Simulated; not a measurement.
## What each level of theory costs: TiO2 (I4_1/amd), on Neoverse N1 cores, threads left to the program

The runs below are of the program on an Arm Neoverse N1 node (56 of its 64 cores, memory capped at 64 GiB); a node with eight NVIDIA H100 80GB cards and 96 AMD EPYC 7R13 cores; a node with four NVIDIA GB300 Max-Q cards and 144 Grace (Neoverse V2) cores; a node with four NVIDIA GB200 cards and 144 Grace (Neoverse V2) cores, one at a time and with no other job on the machine; times are wall-clock times from launch to exit. Times and memory are rounded to two significant figures, and ratios are formed from the unrounded values. A row is a single run, so small differences between rows aren't established. System services beside the runs took up to 6 cores (rounded up). Runs with a thread on every core shared the cores with them. Precision is the program's default, which can work at lower precision in parts of a run. Card memory is the largest of readings taken every 0.4 s, so short peaks can be missed, and it isn't given for runs under about 3 s. It shows what a run took, which needn't be the least that it can run in: the program holds more work at once where threads and free memory allow.

The first rung is PBE.

Commands are shown without the flags for output files and display.

The folder soft_1 holds one of the program's own sets of PAW files, generated with PBE and used with every functional where the input names it.

| Quantity | Value |
| --- | --- |
| atoms | 6 |
| valence electrons | 48 |
| cell volume | 68.78 Å³ |
| cutoff (chosen by the program) | 420 eV |
| k mesh | 6×6×8 |
| k points solved | 89 |
| symmetry operations used (translations within a supercell counted) | 4 |
| plane waves at Γ | 1333 |
| dense FFT grid | 27×27×40 |
| bands at the start | 30 |
| spin | none |
| first density | superposed atoms |

Input:

```yaml
crystal:
  lattice:
    - [-1.891270, 1.891270, 4.807511]
    - [1.891270, -1.891270, 4.807511]
    - [1.891270, 1.891270, -4.807511]
  atoms:
    - { symbol: Ti, position: [0.000000, 0.000000, 0.000000] }
    - { symbol: Ti, position: [0.750000, 0.250000, 0.500000] }
    - { symbol: O, position: [0.957152, 0.457152, 0.500000] }
    - { symbol: O, position: [0.207152, 0.207152, 0.000000] }
    - { symbol: O, position: [0.542848, 0.042848, 0.500000] }
    - { symbol: O, position: [0.792848, 0.792848, 0.000000] }
kpoints:
  mp_grid: { grid: [6, 6, 8] }
hamiltonian:
  xc: pbe
  pseudopotentials: { paw: { folder: soft_1 } }
scf:
  occupations: { method: fixed }
output: { forces: true, stress: true }
```

Command for every rung:

```bash
taskset -c 8-63 dft run input.yaml --backend cpu --max-ram 64GiB
```

Lines that stand in the other rungs' inputs in place of, or beside, those above:

```yaml
# LDA
hamiltonian:
  xc: lda
# r2SCAN
hamiltonian:
  xc: r2scan
# PBE with spin-orbit coupling
hamiltonian:
  pseudopotentials: { kind: paw_fr, paw: { folder: soft_1 } }
magnetization: { noncollinear: true, spin_orbit: true }
output: { eigenvalues: true }
# PBE with bands and DOS
kpoints:
  band_path: { path: [[0, 0, 0], [0.5, 0, 0], [0.5, 0.5, 0], [0, 0, 0], [0.5, 0.5, 0.5]], npoints: 15 }
output: { eigenvalues: true, dos: {} }
# PBE, all-electron LAPW
hamiltonian:
  pseudopotentials: { kind: all_electron, lapw: {} }
# HSE06
hamiltonian:
  xc: hse06
# PBE Γ phonons (DFPT) and dielectric tensor
phonons: { method: dfpt, qpoints: [[0, 0, 0]], dielectric: true, rigid_motions: translations }
# (no output line)
# PBE0
hamiltonian:
  xc: pbe0
```

```csv
level,wall time,SCF clock,outside it,outputs asked,electrons in bands,bands at the start,cutoff (eV),dense FFT grid,XC grid (× dense grid),k points,SCF iterations,residual at close (eV),eigensolver,threads,host memory (GiB),remarks
PBE,0.93 s,0.64 s,0.29 s,"forces, stress",48,30,420,27×27×40,8,89,9,2e-9,band CG,56,1.2,bands 30→28; mesh cuts symmetry 16→4
LDA,1.0 s,0.69 s,0.32 s,"forces, stress",48,30,420,27×27×40,1,89,10,1e-10,band CG,56,1.2,bands 30→28; mesh cuts symmetry 16→4
PBE with bands and DOS,1.2 s,0.89 s,0.28 s,"eigenvalues, dos",48,30,420,27×27×40,1,89,9,2e-9,band CG,56,1.2,band table 0.081 s; mesh cuts symmetry 16→4
r2SCAN,1.7 s,1.3 s,0.40 s,"forces, stress",48,30,500,30×30×45,64,89,8,2e-8,band CG,56,1.7,bands 30→28; mesh cuts symmetry 16→4
PBE with spin-orbit coupling,3.6 s,2.9 s,0.74 s,eigenvalues,48,60,420,27×27×40,1,89,8,2e-8,band CG,56,3.6,closing search 0.50 s; mesh cuts symmetry 16→4
"PBE, all-electron LAPW",10 s,9.5 s,0.57 s,"forces, stress",72,44,479,30×30×40,,89,11,1e-9,Davidson,56,2.7,mesh cuts symmetry 16→4
PBE0,26 s,24 s,1.6 s,"forces, stress",48,30,420,27×27×40,8,89,20,,Davidson,56,6.3,band table 2.9 s; SCF threshold loose for stress (1e-7 against 6e-10 eV); exchange threshold loose for stress (1e-6 against 6e-8 eV); mesh cuts symmetry 16→4; exchange on 24×24×36 points
HSE06,26 s,24 s,1.9 s,"forces, stress",48,30,420,27×27×40,8,89,20,,Davidson,56,6.3,band table 2.9 s; SCF threshold loose for stress (1e-7 against 6e-10 eV); exchange threshold loose for stress (1e-6 against 6e-8 eV); mesh cuts symmetry 16→4; exchange on 24×24×36 points
```

The SCF clock is the program's own. It runs from the start of the first SCF loop to the final result and holds forces, stress, later SCFs and response steps. Outside it lie start-up, exit and the set-up ahead of the first loop, which depends on the cell and the method.

SCF iterations are those that the program logged, summed over all steps and exchange cycles of a run; an SCF made in search of a lower state can go uncounted; response, GW and RPA loops aren't counted. A hybrid's count includes the PBE SCF that it starts from. The k points are those of the first SCF; band paths, strained cells and response steps solve further ones. LAPW's cutoff and plane waves are those at the start; the program can enlarge the basis.

«slots a→b»: to fit the memory the program cut the eigensolver solves (one k point and spin each) that it holds at once from a to b, which trades time for memory. «SCF threshold loose for stress (a against b)»: the program warns that its threshold a on the density residual is looser than the b that it advises where a stress is wanted. The warning is on the threshold set and not on the residual reached, which can lie below it; a run set to the advised value can need more iterations. «exchange threshold loose for stress (a against b)»: the same warning for the energy threshold of a hybrid's exchange loop, again on the value set and not on the value reached. «bands a→b»: once the levels showed a gap the program dropped high empty bands and went on with b of the a at the start. «response on pairs of k points»: this run solved the displacements by the route for a general q, with non-self-consistent passes ahead of it, and not by the zone-centre route, so it isn't the same work as a row without this remark. «second SCF on a mesh for the field»: the dielectric response was solved on a mesh of its own, after an SCF there, with bands and a solver of its own, whose iterations are counted. «mesh cuts symmetry a→b»: the program warns that the k mesh doesn't keep all a symmetry operations of the cell (for a supercell the count includes its translations). It used the b that carry the mesh onto itself, so fewer k points are equivalent than under the full symmetry. «exchange on a×b×c points»: exact exchange forms its pair densities on this grid and not on the dense one, without the augmentation charges, which are treated apart. «closing search a s»: at the SCF's close the program searches for levels that the SCF missed, which took a s of the SCF clock (told where that is 15 % of it or more). «band table a s»: behind the SCF the program solved its bands further for a band table, asked for or not, which took a s of the SCF clock (told where that is 5 % of it or more). «card a of b GiB» or «host a of b GiB»: the run took three quarters or more of a card's memory (or the program reckoned to fill 85 % of what was free), or 60 % or more of the host memory that it had. The program fits its work to the free memory, so such a run may be limited by memory even where its log doesn't say so. Rows whose remarks tell of memory aren't like for like with rows without.

The machines don't compute alike at the default precision: the logs show emulated matrix products on GB200 and GB300, and some doubles held as pairs of floats on GB300.

By the logs the program lays its FFT boxes along shorter combinations of the cell vectors for some rungs and along the cell's own vectors for others (PBE Γ phonons (DFPT) and dielectric tensor), so the grids differ by more than the cutoff.

The rungs don't all ask for the same outputs, so their times differ by more than the level of theory.

The program sets the grid for exchange-correlation by functional and task; the column gives its points per point of the dense FFT grid (LAPW has grids of its own).

The residual is the density residual (dr2) at which the first SCF closed; hybrids, which run several SCFs, have none listed. The eigensolver is the one reported for the main SCF. Ahead of a DFPT response the program converges the ground state more tightly by default.

At its default thresholds the program warns of the stress for hybrids alone, so a rung without the warning needn't be the more tightly converged one. The first rung closed at 2e-9 eV, above the 6e-10 eV that the program advises for its stress (1e-10 eV an atom; for hybrids it counts 16 atoms at most).

On cards the PAW terms of the exact-exchange stress are formed on the host, whole or in part, so cards needn't shorten that step.

The PAW files were made with PBE; for other functionals the program regenerates the frozen cores at set-up.

The stress takes 11 s of the 26 s of PBE0, 11 s of the 26 s of HSE06.

The first rung takes only 0.93 s, 0.64 s of it on the SCF clock, in a single run. That is too short to divide by, since fixed costs and noise weigh heavily on it, so no ratios to it are given. The cost of one level against another in a larger system can differ much from what these times suggest.

The same inputs on other machines (1 × H100: dft run input.yaml --backend cuda --devices 1; 1 × GB300: dft run input.yaml --backend cuda --devices 1; 1 × GB200: dft run input.yaml --backend cuda --devices 1). Wall time, with the SCF clock in brackets, then large parts of it, card memory and remarks (warnings on the input's settings that the first machine's log also gives are left out). A blank cell is a run that wasn't made, didn't finish or can't be compared:

```
                                     level                                               1 × H100                                            1 × GB300                                            1 × GB200
                                     HSE06    17 s (14 s; 17 GiB; stress 8.2 s; band table 2.2 s)  18 s (16 s; 18 GiB; stress 7.5 s; band table 2.2 s)  15 s (13 s; 18 GiB; stress 7.6 s; band table 1.9 s)
                                       LDA                                         2.1 s (0.41 s)                                       1.5 s (0.41 s)                                       1.5 s (0.32 s)
                                       PBE                                         2.1 s (0.43 s)                                       1.4 s (0.38 s)                                       1.3 s (0.32 s)
                    PBE with bands and DOS                      2.7 s (0.82 s; band table 0.25 s)                     2.4 s (1.1 s; band table 0.24 s)                    2.0 s (0.84 s; band table 0.20 s)
              PBE with spin-orbit coupling                                  3.1 s (1.3 s; 18 GiB)                                        2.7 s (1.4 s)                                       2.1 s (0.89 s)
PBE Γ phonons (DFPT) and dielectric tensor     15 s (13 s; 13 GiB; response on pairs of k points)   22 s (20 s; 19 GiB; response on pairs of k points)  10 s (9.0 s; 19 GiB; response on pairs of k points)
                    PBE, all-electron LAPW  6.6 s (4.4 s; 38 GiB; card 38 of 80 GiB; slots 89→88)                                9.7 s (8.2 s; 58 GiB)                                6.8 s (5.2 s; 56 GiB)
                                      PBE0    17 s (14 s; 17 GiB; stress 8.3 s; band table 2.2 s)  18 s (16 s; 18 GiB; stress 7.6 s; band table 2.2 s)  15 s (13 s; 18 GiB; stress 7.4 s; band table 1.9 s)
                                    r2SCAN                                         2.2 s (0.56 s)                                       1.7 s (0.58 s)                                       1.4 s (0.41 s)
```

On some of these machines the first rung is short, so ratios to it would be rough.

The program's choice of threads differs by rung: 48 or 96 on 1 × H100, 72 or 144 on 1 × GB300, 72 or 144 on 1 × GB200.

Task: How long does PBE Γ phonons (DFPT) and dielectric tensor take on Neoverse N1 cores, threads left to the program?

Result: 39 s, against 0.93 s for the first rung, at a cutoff of 420 eV, in 14 SCF iterations against 9; peak host memory 2.7 GiB. Of the wall time 38 s is on the SCF clock and 0.58 s outside. On the SCF clock alone it is 38 s against 0.64 s. Remarks: second SCF on 6×6×8 for the field; mesh cuts symmetry 16→4. Its first SCF solves 148 k points, against 89, since the mesh is reduced only under the 1 operation that the perturbations allow. Its dense FFT grid has 40×40×40 points, against 27×27×40 (2.2 times as many), since its box lies along the cell's own vectors and not along shorter combinations of them. Its first SCF closed at a density residual of 8e-11 eV, against 2e-9 eV. Outputs asked: none, against forces, stress in the first rung.
